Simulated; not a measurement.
# C2H10AlNSi: one molecule under many settings, part 2 of 2

Gaussian basis; the settings change from run to run.

## (7) revPBE/def2-SVP

Options: D3(BJ) with three-body dispersion, high accuracy.

Contents of in.yaml:

```yaml
crystal:
  periodic: [false, false, false]
  atoms:
    - {symbol: C, position_ang: [-1.773155, 0.357686, 1.302333]}
    - {symbol: Al, position_ang: [-0.133956, -0.115781, 0.338196]}
    - {symbol: Si, position_ang: [2.102404, 0.743029, 0.866181]}
    - {symbol: C, position_ang: [-0.198079, -1.458471, -1.082967]}
    - {symbol: N, position_ang: [-0.357949, -0.056121, -1.654534]}
    - {symbol: H, position_ang: [-2.669906, 0.008104, 0.781172]}
    - {symbol: H, position_ang: [-1.867130, 1.438511, 1.442662]}
    - {symbol: H, position_ang: [-1.785909, -0.093768, 2.299611]}
    - {symbol: H, position_ang: [3.008867, 0.632219, -0.321441]}
    - {symbol: H, position_ang: [2.134129, 2.181984, 1.268999]}
    - {symbol: H, position_ang: [2.784109, -0.004991, 1.965475]}
    - {symbol: H, position_ang: [-1.091546, -2.047535, -1.277740]}
    - {symbol: H, position_ang: [0.674599, -1.949949, -1.504619]}
    - {symbol: H, position_ang: [0.392880, 0.216315, -2.273296]}
    - {symbol: H, position_ang: [-1.241260, 0.098069, -2.120632]}
basis:
  gaussian: {orbitals: def2-SVP}
hamiltonian: {xc: {name: revPBE}, dispersion: d3bjatm}
accuracy: high
output: {forces: true}
```

Started as:

```sh
> dft run in.yaml --threads 4 --pin off --events-out ev --progress --plain --max-ram 10444MiB
```

Output:

```text
Functional definition: revPBE
  name "revPBE"
  cite "Zhang & Yang, Phys. Rev. Lett. 80, 890 (1998) doi:10.1103/PhysRevLett.80.890"
  cite "Perdew, Burke & Ernzerhof, Phys. Rev. Lett. 77, 3865 (1996) doi:10.1103/PhysRevLett.77.3865"
  parameter kappa = 1.245
  parameter beta = 0.06672455060314922
  exchange = pbe_x(kappa = kappa, mu = beta*pi^2/3)
  correlation = pbe_c(beta = beta)
3055 factors; integrals over basis functions are off by at most 3.6e-8 eV
mean field evaluation 1: about -18174.8493 eV, gradient 7.8e1 eV
mean field evaluation 2: about -18142.0029 eV, gradient 1.3e2 eV
mean field evaluation 4: about -18189.8476 eV, gradient 1.1e1 eV
mean field evaluation 8: about -18190.1306 eV, gradient 2.3e-1 eV
mean field evaluation 16: about -18190.1307 eV, gradient 7.5e-6 eV
mean field -18190.13072104 eV, -668.4749742847 hartree, gradient 3.6e-8 eV, S^2 0.000000; 0 other end points of the search recorded, 0 dependent functions left out
the calculation of the forces begins
reference -18190.13072666 eV, -668.4749744914 hartree; 28, 28 occupied and 100, 100 virtual orbitals, 3055 factors
Total energy: -18190.88590941 eV, -668.5027269454 hartree
Atom 0 at    -1.773155     0.357686     1.302333 Å, force     0.243612    -0.059278    -0.178169 eV/Å
Atom 1 at    -0.133956    -0.115781     0.338196 Å, force     0.239033     0.095453     0.510804 eV/Å
Atom 2 at     2.102404     0.743029     0.866181 Å, force    -0.282350    -0.091380    -0.068416 eV/Å
Atom 3 at    -0.198079    -1.458471    -1.082967 Å, force     0.032601     0.077161     0.165710 eV/Å
Atom 4 at    -0.357949    -0.056121    -1.654534 Å, force     0.028416    -0.049277     0.297335 eV/Å
Atom 5 at    -2.669906     0.008104     0.781172 Å, force    -0.460023    -0.179392    -0.262296 eV/Å
Atom 6 at    -1.867130     1.438511     1.442662 Å, force    -0.051401     0.556685     0.076990 eV/Å
Atom 7 at    -1.785909    -0.093768     2.299611 Å, force    -0.007657    -0.229059     0.506727 eV/Å
Atom 8 at     3.008867     0.632219    -0.321441 Å, force     0.202950    -0.026254    -0.265361 eV/Å
Atom 9 at     2.134129     2.181984     1.268999 Å, force     0.009218     0.324958     0.089741 eV/Å
Atom 10 at     2.784109    -0.004991     1.965475 Å, force     0.152551    -0.168373     0.245547 eV/Å
Atom 11 at    -1.091546    -2.047535    -1.277740 Å, force    -0.503127    -0.346086    -0.085056 eV/Å
Atom 12 at     0.674599    -1.949949    -1.504619 Å, force     0.502065    -0.295366    -0.219228 eV/Å
Atom 13 at     0.392880     0.216315    -2.273296 Å, force     0.496580     0.232315    -0.456426 eV/Å
Atom 14 at    -1.241260     0.098069    -2.120632 Å, force    -0.602467     0.157894    -0.357902 eV/Å
Dipole moment:    -0.417887    -0.095757    -0.712253 e Å
```

It took 2.4 s on 4 threads of AMD EPYC 9R45, shared host; peak memory 0.61 GiB.

Largest force 0.718 eV/Å, dipole 3.99 D.

## (8) PBE0/aug-pcseg-2

This run has charge +1, multiplicity 2, restricted open-shell orbitals, atoms shaken by 0.08 Å.

Contents of in.yaml:

```yaml
crystal:
  periodic: [false, false, false]
  atoms:
    - {symbol: C, position_ang: [-1.850847, 0.476646, 1.491691]}
    - {symbol: Al, position_ang: [-0.029173, -0.173304, 0.211018]}
    - {symbol: Si, position_ang: [2.060231, 0.695424, 0.768267]}
    - {symbol: C, position_ang: [-0.161159, -1.371398, -1.096753]}
    - {symbol: N, position_ang: [-0.198706, -0.120541, -1.825213]}
    - {symbol: H, position_ang: [-2.646117, -0.081508, 0.726374]}
    - {symbol: H, position_ang: [-1.832245, 1.571005, 1.528782]}
    - {symbol: H, position_ang: [-1.776412, -0.109891, 2.482115]}
    - {symbol: H, position_ang: [2.992547, 0.650615, -0.357150]}
    - {symbol: H, position_ang: [2.190345, 2.091694, 1.347457]}
    - {symbol: H, position_ang: [2.620076, -0.003564, 2.077545]}
    - {symbol: H, position_ang: [-1.166448, -1.962170, -1.147483]}
    - {symbol: H, position_ang: [0.757846, -2.009123, -1.438572]}
    - {symbol: H, position_ang: [0.388946, 0.354996, -2.394768]}
    - {symbol: H, position_ang: [-1.224772, 0.177553, -2.100439]}
basis:
  gaussian: {orbitals: aug-pcseg-2}
total_charge: 1
magnetization: {spin_polarized: false, initial_magnetization: 1}
hamiltonian: {xc: {name: PBE0}}
output: {forces: true}
```

Same command.

Output:

```text
Functional definition: PBE0
  name "PBE0"
  cite "Adamo & Barone, J. Chem. Phys. 110, 6158 (1999) doi:10.1063/1.478522"
  cite "Perdew, Burke & Ernzerhof, Phys. Rev. Lett. 77, 3865 (1996) doi:10.1103/PhysRevLett.77.3865"
  parent pbe
  parameter a = 0.25
  parameter kappa = 0.804
  parameter beta = 0.06672455060314922
  exchange = (1 - a)*pbe_x(kappa = kappa, mu = beta*pi^2/3) + a*exact_x
  correlation = pbe_c(beta = beta)
1888 factors; their error is unknown
mean field evaluation 1: about -18159.3000 eV, gradient 9.9e1 eV
mean field evaluation 2: about -18097.4539 eV, gradient 1.6e2 eV
mean field evaluation 4: about -18178.5254 eV, gradient 3.3e1 eV
mean field evaluation 8: about -18182.5094 eV, gradient 1.7e0 eV
mean field evaluation 16: about -18182.5738 eV, gradient 5.7e-3 eV
mean field evaluation 32: about -18181.8699 eV, gradient 7.9e0 eV
mean field evaluation 64: about -18177.1525 eV, gradient 8.9e0 eV
mean field -18182.57378996 eV, -668.1972621898 hartree, gradient 8.6e-6 eV, S^2 0.750000; 5 other end points of the search recorded, 0 dependent functions left out
the calculation of the forces begins
reference -18182.57384195 eV, -668.1972641004 hartree; 28, 27 occupied and 440, 441 virtual orbitals, 1888 factors
Total energy: -18182.57384195 eV, -668.1972641004 hartree
Atom 0 at    -1.850847     0.476646     1.491691 Å, force    -1.354344    -2.694130    -0.722883 eV/Å
Atom 1 at    -0.029173    -0.173304     0.211018 Å, force    -0.797764     1.941099     1.951613 eV/Å
Atom 2 at     2.060231     0.695424     0.768267 Å, force     1.969112     1.408889     3.014777 eV/Å
Atom 3 at    -0.161159    -1.371398    -1.096753 Å, force    -0.031268    -5.389118    -2.680124 eV/Å
Atom 4 at    -0.198706    -0.120541    -1.825213 Å, force    -6.787223     1.236930     1.968276 eV/Å
Atom 5 at    -2.646117    -0.081508     0.726374 Å, force     2.112477     1.684304     1.878627 eV/Å
Atom 6 at    -1.832245     1.571005     1.528782 Å, force    -0.008936    -0.387078    -0.051569 eV/Å
Atom 7 at    -1.776412    -0.109891     2.482115 Å, force     0.061349     1.143316    -1.613687 eV/Å
Atom 8 at     2.992547     0.650615    -0.357150 Å, force     0.075712    -0.353091    -0.545310 eV/Å
Atom 9 at     2.190345     2.091694     1.347457 Å, force    -0.477959    -0.250505    -0.528555 eV/Å
Atom 10 at     2.620076    -0.003564     2.077545 Å, force    -0.612345    -0.013598    -1.335855 eV/Å
Atom 11 at    -1.166448    -1.962170    -1.147483 Å, force     2.023584     0.891562    -0.533505 eV/Å
Atom 12 at     0.757846    -2.009123    -1.438572 Å, force    -1.899720     0.866020     0.830593 eV/Å
Atom 13 at     0.388946     0.354996    -2.394768 Å, force     2.862205     0.741925    -2.149973 eV/Å
Atom 14 at    -1.224772     0.177553    -2.100439 Å, force     2.865120    -0.826527     0.517575 eV/Å
Dipole moment:    -0.801017     0.002199    -0.220982 e Å
```

Wall time 23 s (4 threads of AMD EPYC 9R45, shared host); peak memory 3.4 GiB.

Largest force 7.174 eV/Å.

## (9) wB97M-V/def2-SVPD

Contents of in.yaml:

```yaml
crystal:
  periodic: [false, false, false]
  atoms:
    - {symbol: C, position_ang: [-1.773155, 0.357686, 1.302333]}
    - {symbol: Al, position_ang: [-0.133956, -0.115781, 0.338196]}
    - {symbol: Si, position_ang: [2.102404, 0.743029, 0.866181]}
    - {symbol: C, position_ang: [-0.198079, -1.458471, -1.082967]}
    - {symbol: N, position_ang: [-0.357949, -0.056121, -1.654534]}
    - {symbol: H, position_ang: [-2.669906, 0.008104, 0.781172]}
    - {symbol: H, position_ang: [-1.867130, 1.438511, 1.442662]}
    - {symbol: H, position_ang: [-1.785909, -0.093768, 2.299611]}
    - {symbol: H, position_ang: [3.008867, 0.632219, -0.321441]}
    - {symbol: H, position_ang: [2.134129, 2.181984, 1.268999]}
    - {symbol: H, position_ang: [2.784109, -0.004991, 1.965475]}
    - {symbol: H, position_ang: [-1.091546, -2.047535, -1.277740]}
    - {symbol: H, position_ang: [0.674599, -1.949949, -1.504619]}
    - {symbol: H, position_ang: [0.392880, 0.216315, -2.273296]}
    - {symbol: H, position_ang: [-1.241260, 0.098069, -2.120632]}
basis:
  gaussian: {orbitals: def2-SVPD}
hamiltonian: {xc: {name: wB97M-V}}
output: {forces: true}
```

The command is unchanged.

Output:

```text
Functional definition: wB97M-V
  name "wB97M-V"
  cite "Mardirossian & Head-Gordon, J. Chem. Phys. 144, 214110 (2016) doi:10.1063/1.4952647"
  cite "Becke, J. Chem. Phys. 107, 8554 (1997) doi:10.1063/1.475007"
  cite "Vydrov & Van Voorhis, J. Chem. Phys. 133, 244103 (2010) doi:10.1063/1.3521275"
  # Of w^i u^j: cxij and so on, Table III.
  parameter omega = 0.3/bohr
  parameter cx = 0.15
  parameter cx01 = 1.007
  parameter cx10 = 0.259
  parameter css00 = 0.443
  parameter css04 = -1.437
  parameter css10 = -4.535
  parameter css20 = -3.390
  parameter css43 = 4.278
  parameter cos00 = 1.000
  parameter cos10 = 1.358
  parameter cos20 = 2.924
  parameter cos21 = -8.812
  parameter cos60 = -1.390
  parameter cos61 = 9.142
  parameter b = 6.0
  parameter c = 0.01
  gx(w, u) = 1 - cx + cx01*u + cx10*w
  gss(w, u) = css00 + css04*u^4 + css10*w + css20*w^2 + css43*w^4*u^3
  gos(w, u) = cos00 + cos10*w + (cos20 + cos21*u)*w^2 + (cos60 + cos61*u)*w^6
  exchange = spin_sum(e_x_unif_sr(omega)*gx(b97_w, b97_u_x)) + cx*exact_x_sr(omega) + exact_x_lr(omega)
  correlation = spin_sum(e_c_pw_mod_same_spin*gss(b97_w, b97_u_same))
      + integral(e_c_pw_mod_opposite_spin*gos(b97_w_opposite, b97_u_opposite)) + vv10(b, c)
1628 factors; their error is unknown
729 factors; integrals over basis functions are off by at most 4.0e-6 eV
mean field evaluation 1: about -18185.6276 eV, gradient 4.9e1 eV
mean field evaluation 2: about -18187.5940 eV, gradient 4.1e1 eV
mean field evaluation 4: about -18191.3765 eV, gradient 1.9e0 eV
mean field evaluation 8: about -18191.3943 eV, gradient 7.2e-2 eV
mean field evaluation 16: about -18191.4206 eV, gradient 7.8e-5 eV
mean field -18191.42056076 eV, -668.5223750201 hartree, gradient 7.9e-5 eV, S^2 0.000000; 0 other end points of the search recorded, 0 dependent functions left out
the calculation of the forces begins
reference -18191.42063938 eV, -668.5223779096 hartree; 28, 28 occupied and 160, 160 virtual orbitals, 1628 factors
Total energy: -18191.42063938 eV, -668.5223779096 hartree
Atom 0 at    -1.773155     0.357686     1.302333 Å, force     0.238646    -0.067600    -0.122124 eV/Å
Atom 1 at    -0.133956    -0.115781     0.338196 Å, force     0.103942     0.083164     0.266036 eV/Å
Atom 2 at     2.102404     0.743029     0.866181 Å, force    -0.073112    -0.035016    -0.003687 eV/Å
Atom 3 at    -0.198079    -1.458471    -1.082967 Å, force     0.024124     0.037412     0.172872 eV/Å
Atom 4 at    -0.357949    -0.056121    -1.654534 Å, force    -0.004620    -0.038389    -0.061551 eV/Å
Atom 5 at    -2.669906     0.008104     0.781172 Å, force    -0.198964    -0.065902    -0.096648 eV/Å
Atom 6 at    -1.867130     1.438511     1.442662 Å, force    -0.037767     0.220856     0.035371 eV/Å
Atom 7 at    -1.785909    -0.093768     2.299611 Å, force    -0.025236    -0.083002     0.201463 eV/Å
Atom 8 at     3.008867     0.632219    -0.321441 Å, force     0.006068    -0.005157    -0.021169 eV/Å
Atom 9 at     2.134129     2.181984     1.268999 Å, force    -0.007188     0.011522    -0.000709 eV/Å
Atom 10 at     2.784109    -0.004991     1.965475 Å, force     0.004916    -0.007713     0.005534 eV/Å
Atom 11 at    -1.091546    -2.047535    -1.277740 Å, force    -0.187881    -0.119603    -0.046686 eV/Å
Atom 12 at     0.674599    -1.949949    -1.504619 Å, force     0.187155    -0.100753    -0.098079 eV/Å
Atom 13 at     0.392880     0.216315    -2.273296 Å, force     0.139636     0.097749    -0.133824 eV/Å
Atom 14 at    -1.241260     0.098069    -2.120632 Å, force    -0.169717     0.072431    -0.096799 eV/Å
Dipole moment:    -0.382988    -0.089573    -0.648172 e Å
```

Wall time 4.5 s (4 threads of AMD EPYC 9R45, shared host); peak memory 0.83 GiB.

Largest force 0.297 eV/Å, dipole 3.64 D.

## (10) B2PLYP/def2-mTZVP

This run has atoms shaken by 0.08 Å, high accuracy.

Contents of in.yaml:

```yaml
crystal:
  periodic: [false, false, false]
  atoms:
    - {symbol: C, position_ang: [-1.740738, 0.332925, 1.307395]}
    - {symbol: Al, position_ang: [-0.056733, -0.047431, 0.321262]}
    - {symbol: Si, position_ang: [2.016236, 0.805504, 0.813061]}
    - {symbol: C, position_ang: [-0.182897, -1.551271, -1.114825]}
    - {symbol: N, position_ang: [-0.523792, -0.048583, -1.734774]}
    - {symbol: H, position_ang: [-2.797148, 0.012242, 0.840768]}
    - {symbol: H, position_ang: [-1.811424, 1.422516, 1.434729]}
    - {symbol: H, position_ang: [-1.828692, -0.077495, 2.192371]}
    - {symbol: H, position_ang: [2.758128, 0.555076, -0.264254]}
    - {symbol: H, position_ang: [2.072270, 2.314971, 1.274193]}
    - {symbol: H, position_ang: [2.789225, 0.006025, 1.855237]}
    - {symbol: H, position_ang: [-1.105018, -1.994510, -1.095537]}
    - {symbol: H, position_ang: [0.681117, -2.011919, -1.423009]}
    - {symbol: H, position_ang: [0.467148, 0.197923, -2.283729]}
    - {symbol: H, position_ang: [-1.324559, 0.116141, -2.260827]}
basis:
  gaussian: {orbitals: def2-mTZVP}
hamiltonian: {xc: {name: B2PLYP}}
accuracy: high
output: {forces: true}
```

The command is unchanged.

Output:

```text
Functional definition: B2PLYP
  name "B2PLYP"
  cite "Grimme, J. Chem. Phys. 124, 034108 (2006) doi:10.1063/1.2148954"
  cite "Becke, Phys. Rev. A 38, 3098 (1988) doi:10.1103/PhysRevA.38.3098"
  cite "Lee, Yang & Parr, Phys. Rev. B 37, 785 (1988) doi:10.1103/PhysRevB.37.785"
  parameter a = 0.53
  parameter c = 0.27
  exchange = (1 - a)*b88_x + a*exact_x
  correlation = (1 - c)*lyp_c + c*(mp2_os + mp2_ss)
2827 factors; integrals over basis functions are off by at most 1.7e-8 eV
mean field evaluation 1: about -18175.2002 eV, gradient 6.1e1 eV
mean field evaluation 2: about -18175.2859 eV, gradient 6.1e1 eV
mean field evaluation 4: about -18183.5338 eV, gradient 5.9e0 eV
mean field evaluation 8: about -18183.6163 eV, gradient 4.4e-1 eV
mean field evaluation 16: about -18183.6168 eV, gradient 1.2e-4 eV
mean field -18183.61683275 eV, -668.2355933054 hartree, gradient 1.8e-8 eV, S^2 0.000000; 0 other end points of the search recorded, 0 dependent functions left out
13 core orbitals not correlated: weight in the atoms' cores, before any rotation towards them, 1.000 or more for the frozen orbitals, at most 0.000 for the correlated occupied ones
reference -18183.61686826 eV, -668.2355946102 hartree; 15, 15 occupied and 103, 103 virtual orbitals, 2827 factors
second order -20.14434264 eV of doubles, -0.00000000 eV of singles
the calculation of the forces begins
Total energy: -18189.05584077 eV, -668.4354731634 hartree
Atom 0 at    -1.740738     0.332925     1.307395 Å, force    -1.896846     1.635938    -5.203252 eV/Å
Atom 1 at    -0.056733    -0.047431     0.321262 Å, force    -2.787071    -1.574271    -1.367972 eV/Å
Atom 2 at     2.016236     0.805504     0.813061 Å, force    -0.285315     1.821380     4.146509 eV/Å
Atom 3 at    -0.182897    -1.551271    -1.114825 Å, force    -0.915992     4.886826     2.027319 eV/Å
Atom 4 at    -0.523792    -0.048583    -1.734774 Å, force     7.464296    -0.845769     0.975657 eV/Å
Atom 5 at    -2.797148     0.012242     0.840768 Å, force     2.369584     0.687602     0.353082 eV/Å
Atom 6 at    -1.811424     1.422516     1.434729 Å, force    -0.089739    -0.148135     0.075450 eV/Å
Atom 7 at    -1.828692    -0.077495     2.192371 Å, force     0.022687    -2.016961     4.852509 eV/Å
Atom 8 at     2.758128     0.555076    -0.264254 Å, force     2.329321    -0.256406    -3.338573 eV/Å
Atom 9 at     2.072270     2.314971     1.274193 Å, force     0.071230    -1.240865    -0.527121 eV/Å
Atom 10 at     2.789225     0.006025     1.855237 Å, force    -0.473427     0.328817    -0.157889 eV/Å
Atom 11 at    -1.105018    -1.994510    -1.095537 Å, force    -1.741512    -1.805310    -0.100756 eV/Å
Atom 12 at     0.681117    -2.011919    -1.423009 Å, force     1.439045    -1.007003    -1.598380 eV/Å
Atom 13 at     0.467148     0.197923    -2.283729 Å, force    -3.930550    -0.424223     1.281357 eV/Å
Atom 14 at    -1.324559     0.116141    -2.260827 Å, force    -1.575710    -0.041618    -1.417939 eV/Å
Dipole moment:    -0.168658    -0.055379    -0.578401 e Å
```

It took 7.5 s on 4 threads of AMD EPYC 9R45, shared host; peak memory 0.71 GiB.

Largest force 7.575 eV/Å, dipole 2.91 D.

## (11) All runs side by side

```csv
level,charge,multiplicity,geometry,functions,energy (eV),time
HSE06/cc-pVTZ,0,1,relaxed,298,-18192.240,2.6 s
B97M-V/ANO-RCC-VTZP,1,2,"relaxed, point charge",298,-18219.726,3.8 min
wB97X-V/cc-pVTZ,-1,2,shaken,298,-18197.077,12 s
revPBE0/def2-SVPD,0,1,relaxed,188,-18191.236,1.6 s
r2SCAN0/aug-cc-pVTZ,0,1,scaled,468,-18198.859,8.5 s
revPBE/def2-SVP,0,1,relaxed,128,-18190.886,2.4 s
PBE0/aug-pcseg-2,1,2,shaken,468,-18182.574,23 s
wB97M-V/def2-SVPD,0,1,relaxed,188,-18191.421,4.5 s
B2PLYP/def2-mTZVP,0,1,shaken,131,-18189.056,7.5 s
```

## (12) Results

What follows sums up all 2 parts.

| quantity | value |
| --- | --- |
| runs | 9 |
| quickest | revPBE0/def2-SVPD, 1.6 s |
| slowest | B97M-V/ANO-RCC-VTZP, 3.8 min |
| spread of total energies, same state and geometry | 1.4 eV |
| dipole, same state and geometry | 3.64 to 3.99 D |

**Reading.** Run time spans a factor of 146, from revPBE0/def2-SVPD to B97M-V/ANO-RCC-VTZP. The jobs differ in tasks and options as well as level. Total energies at one charge and spin differ by 1 eV between levels, so only differences within one level mean anything. At the PBE0-D4/def2-TZVP geometry and in the same state, the sound runs without point charges leave forces up to 0.72 eV/Å (revPBE/def2-SVP), against 7.6 eV/Å where the atoms were moved. At that geometry and state the dipole changes by 10 % between the lowest and highest value.
